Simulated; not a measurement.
# Al: biaxial against axial strain

This session takes Al and sets out to map the energy over biaxial and axial strain.

Computed with an electronic-structure code (DFT r2SCAN, scalar-relativistic, plane waves, PAW, unless a step's input says otherwise).

**1. The starting structure**

It takes space group Im-3m (No. 229, cubic). The conventional cell has a = 3.182 Å, b = 3.182 Å, c = 3.182 Å, α = 90.00°, β = 90.00°, γ = 90.00°. Around Al (site symmetry m-3m) lie 8 Al at 2.76 Å.

As a file:

```xyz
1
Lattice="-1.5912 1.5912 1.5912 1.5912 -1.5912 1.5912 1.5912 1.5912 -1.5912" Properties=species:S:1:pos:R:3 pbc="T T T"
Al    0.0000    0.0000    0.0000
```

It goes back to an entry of the Materials Project, which need not be the stable form.

The cell is taken as given, not relaxed at this level.

**2. Zero of energy**

The reference gives a free energy of -540.2985 eV, pressure 0.48 GPa, largest force 0.000 eV/Å and gap on the mesh none (metal). It was computed beforehand with the settings of the runs below.

**3. The scan: biaxial against axial strain**

The cell is strained by p along both x and y and by q along z, with fractional coordinates fixed.

**4. p = -0.050, q = -0.050**

input.yaml reads:

```yaml
crystal:
  lattice:
    - [-1.5116577555, 1.5116577555, 1.5116577555]
    - [1.5116577555, -1.5116577555, 1.5116577555]
    - [1.5116577555, 1.5116577555, -1.5116577555]
  atoms:
    - { symbol: Al, position: [0.0, 0.0, 0.0] }
basis:
  ecutwfc: 500
kpoints:
  mp_grid: { grid: [20, 20, 20] }
hamiltonian:
  xc: r2scan
scf:
  occupations: { method: gaussian, width: 0.15 }
output:
  forces: true
  stress: true
  eigenvalues: true
```

Run with:

```bash
$ dft run input.yaml --threads 1 --pin off --max-ram 2560MiB --backend cpu --events-out ev --progress --plain --runs-dir out
```

Log, cut to the lines that bear on the results:

```text
Warning: RAYON_NUM_THREADS=1 ignored (pool sized by the plan → 1); use --threads N
[...]
Pseudopotentials: kind: paw
Pseudopotential: Al, paw, valence charge 3, recommended cutoff 500 eV (meta_gga), Al.paw
Functional definition: r2SCAN
[...]
Crystal: 1 atoms, lattice volume = 13.817 Å³
Basis set: ecut = 500 eV, 369 PW (Γ), exchange–correlation on 80×80×80 points (64 copies of the dense FFT grid, shifted against one another)
Bands: 6, of which v1, the nominal top of the filled ones, is band 2 counted from 1 (1 counted from 0)
Symmetry: 48 space group operations
Space group: Im-3m (ITA 229), of the structure as read, at distance tolerance 2.4e-5 Å
k-points: 256 of 8000
[...]
SCF iter   6: F=-540.179400 eV  HF=-540.179400 eV  |F-HF|=1.88e-9  |Δ(HF+E_count)|=   1.61e-7  Δρ=1.08e-5  dr2=1.38e-8  dr2_τ=1.47e-11  ethr=3.33e-9  ⟨swp⟩=4.8  Hψ=7202  notcnv=0
[...]
SCF converged after 6 iterations
Free energy (F): -540.179400 eV
[...]
E sigma→0 (E₀):  -540.177194 eV
Entropy (-TS):   -0.004413 eV (-4.413 meV/atom)
Fermi energy:    9.985431 eV
[...]
--- Forces (eV/Å), atoms counted from 1 ---
  atom   1  Al     0.00000000     0.00000000    -0.00000000
[...]
--- Stress (GPa, compression-positive) ---
       18.311190      -0.000000      -0.000000
       -0.000000      18.311190       0.000000
       -0.000000      -0.000000      18.311190
  P = ⅓ Tr σ = 18.3112 GPa (183.112 kbar)
--- Band table (eV; the first three rows and the last of 256) ---
  k-point 0: bands = ["-3.2042", "25.0853", "25.0853", "25.0853", "28.6086", "28.6086"]
[...]
```

It took 8.8 s on 1 thread of Intel Xeon at 2.50GHz (Skylake/Cascade Lake), shared host; peak memory 0.34 GiB.

**5. Point p = -0.050, q = 0.000**

Edit input.yaml of step 4 so:

```diff
@@ -2,5 +2,5 @@
   lattice:
-    - [-1.5116577555, 1.5116577555, 1.5116577555]
-    - [1.5116577555, -1.5116577555, 1.5116577555]
-    - [1.5116577555, 1.5116577555, -1.5116577555]
+    - [-1.5116577555, 1.5116577555, 1.59121869]
+    - [1.5116577555, -1.5116577555, 1.59121869]
+    - [1.5116577555, 1.5116577555, -1.59121869]
   atoms:
```

Run with:

```bash
$ dft run input.yaml --threads 1 --pin off --max-ram 2560MiB --backend cpu --events-out ev --progress --plain --runs-dir out
```

Log, cut to the lines that bear on the results:

```text
[...]
SCF converged after 6 iterations
Free energy (F): -540.251070 eV
[...]
E sigma→0 (E₀):  -540.249206 eV
Entropy (-TS):   -0.003727 eV (-3.727 meV/atom)
Fermi energy:    9.370005 eV
[...]
--- Forces (eV/Å), atoms counted from 1 ---
  atom   1  Al     0.00000000     0.00000000     0.00000000
[...]
--- Stress (GPa, compression-positive) ---
       10.259210       0.000000       0.000000
        0.000000      10.259210       0.000000
        0.000000       0.000000      13.159265
  P = ⅓ Tr σ = 11.2259 GPa (112.259 kbar)
--- Band table (eV; the first three rows and the last of 641) ---
  k-point 0: bands = ["-3.4136", "23.7381", "23.7381", "25.0867", "26.7584", "26.9744"]
[...]
```

Wall time 21 s (1 thread of Intel Xeon at 2.50GHz (Skylake/Cascade Lake), shared host); peak memory 0.41 GiB.

**6. At p = -0.050, q = 0.050**

Edit input.yaml of step 5 so:

```diff
@@ -2,5 +2,5 @@
   lattice:
-    - [-1.5116577555, 1.5116577555, 1.59121869]
-    - [1.5116577555, -1.5116577555, 1.59121869]
-    - [1.5116577555, 1.5116577555, -1.59121869]
+    - [-1.5116577555, 1.5116577555, 1.6707796245]
+    - [1.5116577555, -1.5116577555, 1.6707796245]
+    - [1.5116577555, 1.5116577555, -1.6707796245]
   atoms:
```

Run with:

```bash
$ dft run input.yaml --threads 1 --pin off --max-ram 2560MiB --backend cpu --events-out ev --progress --plain --runs-dir out
```

Log, cut to the lines that bear on the results:

```text
[...]
SCF converged after 6 iterations
Free energy (F): -540.300985 eV
[...]
E sigma→0 (E₀):  -540.299109 eV
Entropy (-TS):   -0.003753 eV (-3.753 meV/atom)
Fermi energy:    8.816239 eV
[...]
--- Forces (eV/Å), atoms counted from 1 ---
  atom   1  Al     0.00000000     0.00000000     0.00000000
[...]
--- Stress (GPa, compression-positive) ---
        3.852922       0.000000       0.000000
        0.000000       3.852922       0.000000
       -0.000000       0.000000       8.752155
  P = ⅓ Tr σ = 5.4860 GPa (54.860 kbar)
--- Band table (eV; the first three rows and the last of 641) ---
  k-point 0: bands = ["-3.6003", "22.6072", "22.6072", "25.0937", "25.1434", "25.3443"]
[...]
```

It took 22 s on 1 thread of Intel Xeon at 2.50GHz (Skylake/Cascade Lake), shared host; peak memory 0.41 GiB.

**7. p = 0.000, q = -0.050**

Edit input.yaml of step 6 so:

```diff
@@ -2,5 +2,5 @@
   lattice:
-    - [-1.5116577555, 1.5116577555, 1.6707796245]
-    - [1.5116577555, -1.5116577555, 1.6707796245]
-    - [1.5116577555, 1.5116577555, -1.6707796245]
+    - [-1.59121869, 1.59121869, 1.5116577555]
+    - [1.59121869, -1.59121869, 1.5116577555]
+    - [1.59121869, 1.59121869, -1.5116577555]
   atoms:
```

Run with:

```bash
$ dft run input.yaml --threads 1 --pin off --max-ram 2560MiB --backend cpu --events-out ev --progress --plain --runs-dir out
```

Log, cut to the lines that bear on the results:

```text
[...]
SCF converged after 6 iterations
Free energy (F): -540.288795 eV
[...]
E sigma→0 (E₀):  -540.286712 eV
Entropy (-TS):   -0.004165 eV (-4.165 meV/atom)
Fermi energy:    8.801128 eV
[...]
--- Forces (eV/Å), atoms counted from 1 ---
  atom   1  Al     0.00000000     0.00000000    -0.00000000
[...]
--- Stress (GPa, compression-positive) ---
        5.995627       0.000000       0.000000
        0.000000       5.995627       0.000000
        0.000000       0.000000       3.999124
  P = ⅓ Tr σ = 5.3301 GPa (53.301 kbar)
--- Band table (eV; the first three rows and the last of 641) ---
  k-point 0: bands = ["-3.6095", "22.3697", "23.7355", "23.7355", "25.5243", "25.5243"]
[...]
```

Run time: 25 s. Hardware: 1 thread of Intel Xeon at 2.50GHz (Skylake/Cascade Lake), shared host; peak memory 0.41 GiB.

**8. At p = 0.000, q = 0.050**

Edit input.yaml of step 7 so:

```diff
@@ -2,5 +2,5 @@
   lattice:
-    - [-1.59121869, 1.59121869, 1.5116577555]
-    - [1.59121869, -1.59121869, 1.5116577555]
-    - [1.59121869, 1.59121869, -1.5116577555]
+    - [-1.59121869, 1.59121869, 1.6707796245]
+    - [1.59121869, -1.59121869, 1.6707796245]
+    - [1.59121869, 1.59121869, -1.6707796245]
   atoms:
```

Run with:

```bash
$ dft run input.yaml --threads 1 --pin off --max-ram 2560MiB --backend cpu --events-out ev --progress --plain --runs-dir out
```

Log, cut to the lines that bear on the results:

```text
[...]
SCF converged after 6 iterations
Free energy (F): -540.295122 eV
[...]
E sigma→0 (E₀):  -540.292481 eV
Entropy (-TS):   -0.005282 eV (-5.282 meV/atom)
Fermi energy:    7.716939 eV
[...]
--- Forces (eV/Å), atoms counted from 1 ---
  atom   1  Al     0.00000000     0.00000000     0.00000000
[...]
--- Stress (GPa, compression-positive) ---
       -4.069885       0.000000       0.000000
        0.000000      -4.069885      -0.000000
        0.000000       0.000000      -1.774282
  P = ⅓ Tr σ = -3.3047 GPa (-33.047 kbar)
--- Band table (eV; the first three rows and the last of 641) ---
  k-point 0: bands = ["-3.9564", "21.2118", "21.2118", "22.3687", "22.9598", "23.3400"]
[...]
```

Run time: 20 s. Hardware: 1 thread of Intel Xeon at 2.50GHz (Skylake/Cascade Lake), shared host; peak memory 0.46 GiB.

**9. At p = 0.050, q = -0.050**

Edit input.yaml of step 8 so:

```diff
@@ -2,5 +2,5 @@
   lattice:
-    - [-1.59121869, 1.59121869, 1.6707796245]
-    - [1.59121869, -1.59121869, 1.6707796245]
-    - [1.59121869, 1.59121869, -1.6707796245]
+    - [-1.6707796245, 1.6707796245, 1.5116577555]
+    - [1.6707796245, -1.6707796245, 1.5116577555]
+    - [1.6707796245, 1.6707796245, -1.5116577555]
   atoms:
```

Run with:

```bash
$ dft run input.yaml --threads 1 --pin off --max-ram 2560MiB --backend cpu --events-out ev --progress --plain --runs-dir out
```

Log, cut to the lines that bear on the results:

```text
[...]
SCF converged after 6 iterations
Free energy (F): -540.303183 eV
[...]
E sigma→0 (E₀):  -540.301015 eV
Entropy (-TS):   -0.004336 eV (-4.336 meV/atom)
Fermi energy:    7.739658 eV
[...]
--- Forces (eV/Å), atoms counted from 1 ---
  atom   1  Al    -0.00000000     0.00000000    -0.00000000
[...]
--- Stress (GPa, compression-positive) ---
       -2.171534       0.000000       0.000000
        0.000000      -2.171534      -0.000000
        0.000000       0.000000      -4.897594
  P = ⅓ Tr σ = -3.0802 GPa (-30.802 kbar)
--- Band table (eV; the first three rows and the last of 641) ---
  k-point 0: bands = ["-3.9502", "20.0491", "22.4663", "22.4663", "22.5993", "22.5993"]
[...]
```

It took 26 s on 1 thread of Intel Xeon at 2.50GHz (Skylake/Cascade Lake), shared host; peak memory 0.45 GiB.

**10. Point p = 0.050, q = 0.000**

Edit input.yaml of step 9 so:

```diff
@@ -2,5 +2,5 @@
   lattice:
-    - [-1.6707796245, 1.6707796245, 1.5116577555]
-    - [1.6707796245, -1.6707796245, 1.5116577555]
-    - [1.6707796245, 1.6707796245, -1.5116577555]
+    - [-1.6707796245, 1.6707796245, 1.59121869]
+    - [1.6707796245, -1.6707796245, 1.59121869]
+    - [1.6707796245, 1.6707796245, -1.59121869]
   atoms:
```

Run with:

```bash
$ dft run input.yaml --threads 1 --pin off --max-ram 2560MiB --backend cpu --events-out ev --progress --plain --runs-dir out
```

Log, cut to the lines that bear on the results:

```text
[...]
SCF converged after 6 iterations
Free energy (F): -540.269155 eV
[...]
E sigma→0 (E₀):  -540.266891 eV
Entropy (-TS):   -0.004528 eV (-4.528 meV/atom)
Fermi energy:    7.231714 eV
[...]
--- Forces (eV/Å), atoms counted from 1 ---
  atom   1  Al    -0.00000000     0.00000000    -0.00000000
[...]
--- Stress (GPa, compression-positive) ---
       -5.685232       0.000000       0.000000
        0.000000      -5.685232       0.000000
        0.000000       0.000000      -7.434722
  P = ⅓ Tr σ = -6.2684 GPa (-62.684 kbar)
--- Band table (eV; the first three rows and the last of 641) ---
  k-point 0: bands = ["-4.1109", "20.0419", "21.2135", "21.2135", "21.7809", "21.7809"]
[...]
```

It took 27 s on 1 thread of Intel Xeon at 2.50GHz (Skylake/Cascade Lake), shared host; peak memory 0.45 GiB.

**11. p = 0.050, q = 0.050**

Edit input.yaml of step 10 so:

```diff
@@ -2,5 +2,5 @@
   lattice:
-    - [-1.6707796245, 1.6707796245, 1.59121869]
-    - [1.6707796245, -1.6707796245, 1.59121869]
-    - [1.6707796245, 1.6707796245, -1.59121869]
+    - [-1.6707796245, 1.6707796245, 1.6707796245]
+    - [1.6707796245, -1.6707796245, 1.6707796245]
+    - [1.6707796245, 1.6707796245, -1.6707796245]
   atoms:
```

Run with:

```bash
$ dft run input.yaml --threads 1 --pin off --max-ram 2560MiB --backend cpu --events-out ev --progress --plain --runs-dir out
```

Log, cut to the lines that bear on the results:

```text
[...]
SCF converged after 6 iterations
Free energy (F): -540.225053 eV
[...]
E sigma→0 (E₀):  -540.222707 eV
Entropy (-TS):   -0.004692 eV (-4.692 meV/atom)
Fermi energy:    6.754784 eV
[...]
--- Forces (eV/Å), atoms counted from 1 ---
  atom   1  Al     0.00000000    -0.00000000    -0.00000000
[...]
--- Stress (GPa, compression-positive) ---
       -8.448496      -0.000000       0.000000
        0.000000      -8.448496      -0.000000
        0.000000      -0.000000      -8.448496
  P = ⅓ Tr σ = -8.4485 GPa (-84.485 kbar)
--- Band table (eV; the first three rows and the last of 256) ---
  k-point 0: bands = ["-4.2562", "20.0450", "20.0450", "20.0450", "20.8858", "20.8858"]
[...]
```

It took 13 s on 1 thread of Intel Xeon at 2.50GHz (Skylake/Cascade Lake), shared host; peak memory 0.38 GiB.

**12. At p = -0.050, q = -0.025**

Edit input.yaml of step 11 so:

```diff
@@ -2,5 +2,5 @@
   lattice:
-    - [-1.6707796245, 1.6707796245, 1.6707796245]
-    - [1.6707796245, -1.6707796245, 1.6707796245]
-    - [1.6707796245, 1.6707796245, -1.6707796245]
+    - [-1.5116577555, 1.5116577555, 1.5514382228]
+    - [1.5116577555, -1.5116577555, 1.5514382228]
+    - [1.5116577555, 1.5116577555, -1.5514382228]
   atoms:
```

Run with:

```bash
$ dft run input.yaml --threads 1 --pin off --max-ram 2560MiB --backend cpu --events-out ev --progress --plain --runs-dir out
```

Log, cut to the lines that bear on the results:

```text
Warning: RAYON_NUM_THREADS=1 ignored (pool sized by the plan → 1); use --threads N
[...]
Pseudopotentials: kind: paw
Pseudopotential: Al, paw, valence charge 3, recommended cutoff 500 eV (meta_gga), Al.paw
Functional definition: r2SCAN
[...]
Crystal: 1 atoms, lattice volume = 14.181 Å³
Basis set: ecut = 500 eV, 369 PW (Γ), exchange–correlation on 80×80×80 points (64 copies of the dense FFT grid, shifted against one another)
[...]
Entropy (-TS):   -0.004257 eV (-4.257 meV/atom)
Fermi energy:    9.671029 eV
[...]
--- Forces (eV/Å), atoms counted from 1 ---
  atom   1  Al    -0.00000000     0.00000000    -0.00000000
[...]
--- Stress (GPa, compression-positive) ---
       13.947843       0.000000       0.000000
        0.000000      13.947843       0.000000
        0.000000      -0.000000      15.866325
  P = ⅓ Tr σ = 14.5873 GPa (145.873 kbar)
--- Band table (eV; the first three rows and the last of 641) ---
  k-point 0: bands = ["-3.3120", "24.3819", "24.3819", "25.0852", "27.6513", "27.8971"]
[...]
```

Wall time 21 s (1 thread of Intel Xeon at 2.50GHz (Skylake/Cascade Lake), shared host); peak memory 0.41 GiB.

**13. p = -0.050, q = 0.025**

input.yaml reads:

```yaml
crystal:
  lattice:
    - [-1.5116577555, 1.5116577555, 1.6309991572]
    - [1.5116577555, -1.5116577555, 1.6309991572]
    - [1.5116577555, 1.5116577555, -1.6309991572]
  atoms:
    - { symbol: Al, position: [0.0, 0.0, 0.0] }
basis:
  ecutwfc: 500
kpoints:
  mp_grid: { grid: [20, 20, 20] }
hamiltonian:
  xc: r2scan
scf:
  occupations: { method: gaussian, width: 0.15 }
output:
  forces: true
  stress: true
  eigenvalues: true
  write_density: true
  write_potential: true
  elf: true
  volumetric_format: npy
```

Run with:

```bash
$ dft run input.yaml --threads 1 --pin off --max-ram 2560MiB --backend cpu --events-out ev --progress --plain --runs-dir out
```

Log, cut to the lines that bear on the results:

```text
Warning: RAYON_NUM_THREADS=1 ignored (pool sized by the plan → 1); use --threads N
[...]
Pseudopotentials: kind: paw
Pseudopotential: Al, paw, valence charge 3, recommended cutoff 500 eV (meta_gga), Al.paw
Functional definition: r2SCAN
[...]
Crystal: 1 atoms, lattice volume = 14.908 Å³
Basis set: ecut = 500 eV, 377 PW (Γ), exchange–correlation on 80×80×80 points (64 copies of the dense FFT grid, shifted against one another)
[...]
Entropy (-TS):   -0.003542 eV (-3.542 meV/atom)
Fermi energy:    9.078720 eV
[...]
--- Forces (eV/Å), atoms counted from 1 ---
  atom   1  Al    -0.00000000     0.00000000     0.00000000
[...]
--- Stress (GPa, compression-positive) ---
        6.730356       0.000000       0.000000
        0.000000       6.730356       0.000000
       -0.000000      -0.000000      11.147373
  P = ⅓ Tr σ = 8.2027 GPa (82.027 kbar)
--- Band table (eV; the first three rows and the last of 641) ---
  k-point 0: bands = ["-3.5096", "23.1482", "23.1482", "25.0898", "25.9243", "26.1260"]
[...]
```

It took 27 s on 1 thread of Intel Xeon at 2.50GHz (Skylake/Cascade Lake), shared host; peak memory 0.41 GiB.

Axes a, b and c in the maps are those of this run's conventional cell (a, b, c = 3.023, 3.023, 3.262 Å).

Density in a lattice plane of the grid's cell (edges 3.02 and 3.26 Å, at 0.000 of the third edge), which holds Al.

Ten even steps from ' ' (0.06 e/Å³) to '@' (0.23 e/Å³):
```
      ..--**%%@@@@@@%%%%%%@@@@@@%%**--..    
  ....--++##@@@@@@@@%%%%%%@@@@@@@@##++--....
::::--++##%%@@@@@@@@%%%%%%@@@@@@@@%%##++--::
++++**##%%@@@@@@@@%%%%%%%%%%@@@@@@@@%%##**++
##%%%%@@@@@@@@@@@@%%%%%%%%%%@@@@@@@@@@@@%%%%
%%%%@@@@@@@@@@@@%%%%%%%%%%%%%%@@@@@@@@@@@@%%
%%%%%%%%%%%%%%%%%%%%%%%%%%%%%%%%%%%%%%%%%%%%
########%%%%%%%%%%%%%%%%%%%%%%%%%%%%%%######
##############%%%%%%%%%%%%%%%%%%############
******##########%%%%%%%%%%%%%%##########****
##############%%%%%%%%%%%%%%%%%%############
########%%%%%%%%%%%%%%%%%%%%%%%%%%%%%%######
%%%%%%%%%%%%%%%%%%%%%%%%%%%%%%%%%%%%%%%%%%%%
%%%%@@@@@@@@@@@@%%%%%%%%%%%%%%@@@@@@@@@@@@%%
##%%%%@@@@@@@@@@@@%%%%%%%%%%@@@@@@@@@@@@%%%%
++++**##%%@@@@@@@@%%%%%%%%%%@@@@@@@@%%##**++
::::--++##%%@@@@@@@@%%%%%%@@@@@@@@%%##++--::
  ....--++##@@@@@@@@%%%%%%@@@@@@@@##++--....
      ..--**%%@@@@@@%%%%%%@@@@@@%%**--..    
      ..--++%%@@@@@@%%%%%%@@@@@@%%++--..    
```
Columns run along the first of these edges and rows up along the second, over one cell in 22 and 20 even steps from the bottom left corner. Atoms in the plane (fractional): Al at (0.00, 0.00).

ELF in the same plane.

Ten even steps from ' ' (0.03) to '@' (0.60):
```
....      --**%%@@@@%%%%%%@@@@%%**--        
        ::++##@@@@@@%%%%%%@@@@@@##++::      
    ..::==##%%@@@@@@@@%%@@@@@@@@%%##==::..  
::::--++##%%@@@@@@@@@@%%@@@@@@@@@@%%##++--::
++**##%%@@@@@@@@@@@@@@%%@@@@@@@@@@@@@@%%##**
##%%%%%%@@@@@@@@@@@@%%%%%%@@@@@@@@@@@@%%%%%%
%%%%%%%%%%@@@@@@%%%%%%%%%%%%%%@@@@@@%%%%%%%%
######%%%%%%%%%%%%%%%%%%%%%%%%%%%%%%%%%%####
**##########%%%%%%%%%%%%%%%%%%%%%%##########
******########%%%%%%%%%%%%%%%%%%########****
**##########%%%%%%%%%%%%%%%%%%%%%%##########
######%%%%%%%%%%%%%%%%%%%%%%%%%%%%%%%%%%####
%%%%%%%%%%@@@@@@%%%%%%%%%%%%%%@@@@@@%%%%%%%%
##%%%%%%@@@@@@@@@@@@%%%%%%@@@@@@@@@@@@%%%%%%
++**##%%@@@@@@@@@@@@@@%%@@@@@@@@@@@@@@%%##**
::::--++##%%@@@@@@@@@@%%@@@@@@@@@@%%##++--::
    ..::==##%%@@@@@@@@%%@@@@@@@@%%##==::..  
        ::++##@@@@@@%%%%%%@@@@@@##++::      
..        --**%%@@@@%%%%%%@@@@%%**--      ..
....      --**%%@@@@%%%%%%@@@@%%**--      ..
```
Columns run along the first of these edges and rows up along the second, over one cell in 22 and 20 even steps from the bottom left corner. Atoms in the plane (fractional): Al at (0.00, 0.00).

Both are smooth fields of the valence electrons: close to the nuclei they are not physical.

The highest ELF values outside the cores: 0.64 on the Al–Al line, 1.3 Å from Al.

**14. Point p = -0.025, q = -0.050**

input.yaml reads:

```yaml
crystal:
  lattice:
    - [-1.5514382228, 1.5514382228, 1.5116577555]
    - [1.5514382228, -1.5514382228, 1.5116577555]
    - [1.5514382228, 1.5514382228, -1.5116577555]
  atoms:
    - { symbol: Al, position: [0.0, 0.0, 0.0] }
basis:
  ecutwfc: 500
kpoints:
  mp_grid: { grid: [20, 20, 20] }
hamiltonian:
  xc: r2scan
scf:
  occupations: { method: gaussian, width: 0.15 }
output:
  forces: true
  stress: true
  eigenvalues: true
```

Run with:

```bash
$ dft run input.yaml --threads 1 --pin off --max-ram 2560MiB --backend cpu --events-out ev --progress --plain --runs-dir out
```

Log, cut to the lines that bear on the results:

```text
[...]
SCF converged after 6 iterations
Free energy (F): -540.247800 eV
[...]
E sigma→0 (E₀):  -540.245476 eV
Entropy (-TS):   -0.004649 eV (-4.649 meV/atom)
Fermi energy:    9.363809 eV
[...]
--- Forces (eV/Å), atoms counted from 1 ---
  atom   1  Al    -0.00000000    -0.00000000    -0.00000000
[...]
--- Stress (GPa, compression-positive) ---
       11.651806       0.000000       0.000000
        0.000000      11.651806      -0.000000
       -0.000000      -0.000000      10.137409
  P = ⅓ Tr σ = 11.1470 GPa (111.470 kbar)
--- Band table (eV; the first three rows and the last of 641) ---
  k-point 0: bands = ["-3.4159", "23.6730", "24.3808", "24.3808", "27.1315", "27.1876"]
[...]
```

It took 22 s on 1 thread of Intel Xeon at 2.50GHz (Skylake/Cascade Lake), shared host; peak memory 0.41 GiB.

(Part 1 of 3 ends here.)
